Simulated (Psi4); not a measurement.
# OMP2/aug-cc-pVTZ (density fitting for correlation) run of H2 (hydrogen)

Aim: the vertical electron affinity of H2 (hydrogen) at OMP2/aug-cc-pVTZ (density fitting for correlation), from 2 runs. 

The results are computed with Psi4 1.11.

9 further runs of the same task are left out: 7 that didn't finish, 2 set aside as unsound or not needed.

**What is known from experiment.**

H₂ is two protons held by a single σ bond made of one electron pair, and its light nuclei make zero-point motion and isotopic mass matter in almost every measured energy. Coulomb explosion imaging of a supersonic jet gives an equilibrium distance of 1.34 a.u., from a Morse fit to the measured potential [9]. This is unusually short against the accepted value of about 1.4 a.u. and is a poor test of a calculated bond length.

The strength of the bond has been measured very precisely in D₂. Laser spectroscopy of a supersonic beam gives an adiabatic ionization energy of 124745.39374 ± 0.00003 cm⁻¹ between rovibrational ground levels, and a thermochemical cycle then gives D₀ = 36748.36228 ± 0.00003 cm⁻¹ for the centroid of the N = 0 level [5]. The static well depth of D₂ is greater than D₀ by the zero-point energy, roughly 0.19 eV. The static adiabatic ionization energy lies above the measured one by roughly 0.09 eV, because the ion is more weakly bound and has less zero-point energy.

Rotation of H₂ appears in the Raman spectrum of para-enriched gas at about 3 bar and room temperature, with lines at 355 (J = 0→2), 586 (1→3), 812 (2→4) and 1032 cm⁻¹ (3→5) [6]. High in the ground-state well, the v = 11 levels of H₂ with J = 1, 3, 4 and 5 lie at 32937.7554 ± 0.0016, 33186.4791 ± 0.0016, 33380.1025 ± 0.0033 and 33615.5371 ± 0.0018 cm⁻¹ above v = 0, J = 0; they were extracted from two-photon EF–X transitions using known EF level energies [7]. They test the anharmonic part of the potential, not a harmonic frequency.

Electronic excitation weakens the bond. In VUV absorption of D₂, the B state has its v = 0 and v = 1 levels (J = 0) at 90633.47 and 91575.79 cm⁻¹ above the ground level, each ± 0.03 cm⁻¹ [4], a much smaller vibrational spacing than in the ground state. The C ¹Πᵤ⁻ level with v = 0, J = 1 lies at 99424.672 ± 0.006 cm⁻¹, an earlier laser value quoted in [4]. The Q(1) line of the D–X (0,0) band of D₂ is at 113162.66 ± 0.06 cm⁻¹ [8].

Electron energy loss shows broader envelopes. Fits averaged over beam energies of 14–25 keV put the main excitation peak at 12.67 ± 0.02 eV in H₂ and 12.80 ± 0.04 eV in D₂, for gas at about 30 K [2]. A fit with three excitation peaks at 18.6 keV, on gas with 96 % D₂, gives 11.793 ± 0.020, 12.730 ± 0.005 and 14.875 ± 0.011 eV [3]. The two D₂ values near 12.8 eV are not the same quantity: the first is the only excitation peak in its fit, the second is one of three.

The closed shell interacts only weakly with rare gases. At room temperature, the second virial coefficient of the deuteron shielding of dilute D₂, after subtraction of an estimated bulk susceptibility term, is −0.55 ± 0.20 in He, 0.27 ± 0.09 in Ne and −3.78 ± 0.62 ppm mL/mol in Ar [1]. The Ne value is a small difference of two large terms and is opposite in sign to the calculated −0.38 ppm mL/mol, so its sign is not secure.

Sources

[1] "Weak intermolecular interactions in gas-phase NMR" (2011, arXiv:1107.5261)
[2] "Electron scattering on hydrogen and deuterium molecules at 14-25 keV by the "Troitsk nu-mass" experiment" (2016, arXiv:1603.04243)
[3] "Precision measurement of the electron energy-loss function in tritium and deuterium gas for the KATRIN experiment" (2021, arXiv:2105.06930)
[4] "VUV Fourier-transform absorption study of the Lyman and Werner bands in D2" (2012, arXiv:1204.3024)
[5] "Improved Ionization and Dissociation Energies of the Deuterium Molecule" (2022, arXiv:2202.00532)
[6] "Reconversion of Parahydrogen Gas in Surfactant-Coated Glass NMR Tubes" (2023, doi:10.3390/molecules28052329)
[7] "Precision measurements and test of molecular theory in highly excited vibrational states of H2 (v = 11)" (2016, doi:10.1007/s00340-016-6570-1)
[8] "VUV Spectroscopic Study of the D^1\Pi State of Molecular Deuterium" (2013, arXiv:1301.0415)
[9] "Determination of the He-He, Ne-Ne, Ar-Ar, and H$_{2}$ interaction potential by wave function imaging" (2018, arXiv:1802.02787)

The runs below aren't set against these values.

### 1 The system as given

H2 has 2 atoms, charge 0, and is taken as a singlet. SMILES: `[H][H]`. The shape is that of a PBE0-D4/def2-TZVP optimisation.

Bond lengths: H1–H2 0.746 Å.

### 2 The energy at OMP2/aug-cc-pVTZ (density fitting for correlation)

Input file h2.xyz:

```xyz
2
H2
H      0.319300    -0.099200     0.165500
H     -0.319300     0.099200    -0.165500
```

Input file run.py:

```python
import numpy as np
from ase.calculators.psi4 import Psi4
from ase.io import read

mol = read('h2.xyz')
calc = Psi4(atoms=mol, method='omp2', basis='aug-cc-pVTZ', memory='1600MB', num_threads=1, charge=0, multiplicity=1, label='calc')
calc.psi4.set_options({'puream': True, 'e_convergence': 1e-09, 'd_convergence': 1e-08, 'scf_type': 'pk', 'num_frozen_docc': 0})
mol.calc = calc

print(f'energy: {mol.get_potential_energy():.6f} eV')
```

Launch:

```
$ python run.py
```

calc.dat:

```text
[...]
  Running in c1 symmetry.
[...]
  Nuclear repulsion =    0.709214241018519
[...]
  Multiplicity = 1
[...]
  Nalpha       = 1
  Nbeta        = 1
[...]
    Number of basis functions: 46
[...]
   @RHF iter   1:    -1.12964525823502   -2.92338e-01   1.02464e-03 DIIS/ADIIS
[...]
   @RHF iter   6:    -1.13296013659595   -1.11247e-11   5.96963e-09 DIIS
[...]
    Orbital Energies [Eh]
    ---------------------
    Doubly Occupied:
       1A     -0.592775
    Virtual:
       2A      0.052494     3A      0.053164     4A      0.189773
       5A      0.208736     6A      0.208736     7A      0.284706
       8A      0.297411     9A      0.297411    10A      0.417878
      11A      0.419407    12A      0.738431    13A      0.790996
      14A      0.790996    15A      0.883650    16A      0.883650
      17A      0.902369    18A      0.930869    19A      0.930869
      20A      1.044898    21A      1.047624    22A      1.047624
      23A      1.066667    24A      1.066667    25A      1.522964
[...]
  @RHF Final Energy:    -1.13296013659595
   => Energetics <=
    Nuclear Repulsion Energy =              0.7092142410185192
    One-Electron Energy =                  -2.4987993712823591
    Two-Electron Energy =                   0.6566249936678927
    Total Energy =                         -1.1329601365959472
[...]
 Multipole Moments:
 ------------------------------------------------------------------------------------
     Multipole            Electronic (a.u.)      Nuclear  (a.u.)        Total (a.u.)
 ------------------------------------------------------------------------------------
 L = 1.  Multiply by 2.5417464519 to convert [e a0] to [Debye]
 Dipole X            :          0.0000000            0.0000000            0.0000000
 Dipole Y            :         -0.0000000            0.0000000           -0.0000000
 Dipole Z            :         -0.0000000            0.0000000           -0.0000000
 Magnitude           :                                                    0.0000000
[...]
	Warning: cc_lambda option is changed to TRUE
	For this residual convergence, default PCG convergence is:     1.00e-07
[...]
	DF-MP2 Total Energy (a.u.)         :    -1.16496665918297
[...]
	DF-MP2 Total Energy (a.u.)         :    -1.16503696784897
[...]
	DF-OMP2 Total Energy (a.u.)        :    -1.16503696784894
[...]
```

The script printed:

```text
energy: -31.702271 eV
```

Run time: 1.6 s. Hardware: 1 thread of AMD EPYC 9R45 (Zen 5), shared host; peak memory 0.2 GiB.

### 3 The doublet anion at the same level

Input file h2.inp:

```
memory 1600 mb

molecule m {
  -1 2
  H      0.319300    -0.099200     0.165500
  H     -0.319300     0.099200    -0.165500
  symmetry c1
}

set {
  basis aug-cc-pVTZ
  reference uhf
  puream true
  e_convergence 1e-09
  d_convergence 1e-08
  scf_type pk
  num_frozen_docc 0
  maxiter 100
}

e_tot, wfn = energy("omp2", return_wfn=True)
print_variables()
```

Launch:

```
$ psi4 h2.inp h2.out -n 1
```

h2.out:

```text
[...]
  Running in c1 symmetry.
[...]
  Nuclear repulsion =    0.709214241018519
[...]
  Multiplicity = 2
[...]
  Nalpha       = 2
  Nbeta        = 1
[...]
    Number of basis functions: 46
[...]
   @UHF iter   1:    -1.06788159363628   -2.30574e-01   1.26486e-03 ADIIS/DIIS
[...]
   @UHF iter   9:    -1.08060815221181   -7.70717e-13   2.84315e-09 DIIS
[...]
   @S^2 Observed:                7.502898588E-01
[...]
    Orbital Energies [Eh]
    ---------------------
    Alpha Occupied:
       1A     -0.435200     2A      0.052195
    Alpha Virtual:
       3A      0.156707     4A      0.321922     5A      0.353953
       6A      0.353953     7A      0.422693     8A      0.432202
       9A      0.432202    10A      0.562281    11A      0.567537
      12A      0.889524    13A      0.943149    14A      0.943149
      15A      1.037092    16A      1.037092    17A      1.058266
      18A      1.084962    19A      1.084962    20A      1.201258
      21A      1.201258    22A      1.204442    23A      1.222799
      24A      1.222799    25A      1.680371    26A      2.092778
[...]
  @UHF Final Energy:    -1.08060815221181
   => Energetics <=
    Nuclear Repulsion Energy =              0.7092142410185193
    One-Electron Energy =                  -2.7619779849931856
    Two-Electron Energy =                   0.9721555917628597
    Total Energy =                         -1.0806081522118067
  UHF NO Occupations:
  HONO-1 :    1  A 1.9998551
  HONO-0 :    2  A 1.0000000
[...]
 Multipole Moments:
 ------------------------------------------------------------------------------------
     Multipole            Electronic (a.u.)      Nuclear  (a.u.)        Total (a.u.)
 ------------------------------------------------------------------------------------
 L = 1.  Multiply by 2.5417464519 to convert [e a0] to [Debye]
 Dipole X            :          0.0000000            0.0000000            0.0000000
 Dipole Y            :         -0.0000000            0.0000000           -0.0000000
 Dipole Z            :          0.0000000            0.0000000            0.0000000
 Magnitude           :                                                    0.0000000
[...]
	Warning: cc_lambda option is changed to TRUE
	For this residual convergence, default PCG convergence is:     1.00e-07
[...]
	DF-SCS-MP2 Total Energy (a.u.)     :    -1.12041006249163
	DF-SOS-MP2 Total Energy (a.u.)     :    -1.12335142250816
[...]
	DF-SCS-OMP2 Total Energy (a.u.)    :    -1.12054389146028
	DF-SOS-OMP2 Total Energy (a.u.)    :    -1.12016138395559
	DF-SCS(N)-OMP2 Total Energy (a.u.) :    -1.08246630828057
[...]
	DF-OMP2 Total Energy (a.u.)        :    -1.11468978725314
[...]
```

Wall time 3.9 s (1 thread of AMD EPYC 9R45 (Zen 5), shared host); peak memory 0.19 GiB.

### 4 What came out

At OMP2/aug-cc-pVTZ (density fitting for correlation):

| quantity | value |
| --- | --- |
| singlet H2: total energy | -1.16504 Eh |
| singlet H2: HOMO energy (Hartree–Fock orbitals) | -16.13 eV |
| singlet H2: LUMO energy (Hartree–Fock orbitals) | 1.43 eV |
| singlet H2: HOMO–LUMO gap (Hartree–Fock orbitals) | 17.56 eV |
| singlet H2: correlation energy | -32.1 mEh |
| doublet anion: total energy | -1.11469 Eh |
| doublet anion: HOMO energy (Hartree–Fock orbitals) (highest over α and β) | 1.42 eV |
| doublet anion: LUMO energy (Hartree–Fock orbitals) (lowest over α and β) | 4.26 eV |
| doublet anion: correlation energy | -34.1 mEh |
| doublet anion: ⟨S²⟩ of the reference determinant | 0.750 |
| vertical electron affinity (to the doublet anion) | -1.370 eV |

What this shows: The anion lies 1.37 eV (132 kJ/mol) above the neutral: the electron isn't bound at this level, and such a value depends on the basis. The HOMO (doublet anion) lies at positive energy, 1.42 eV: the electron is unbound at this level or held by a compact basis; values depend on the basis.
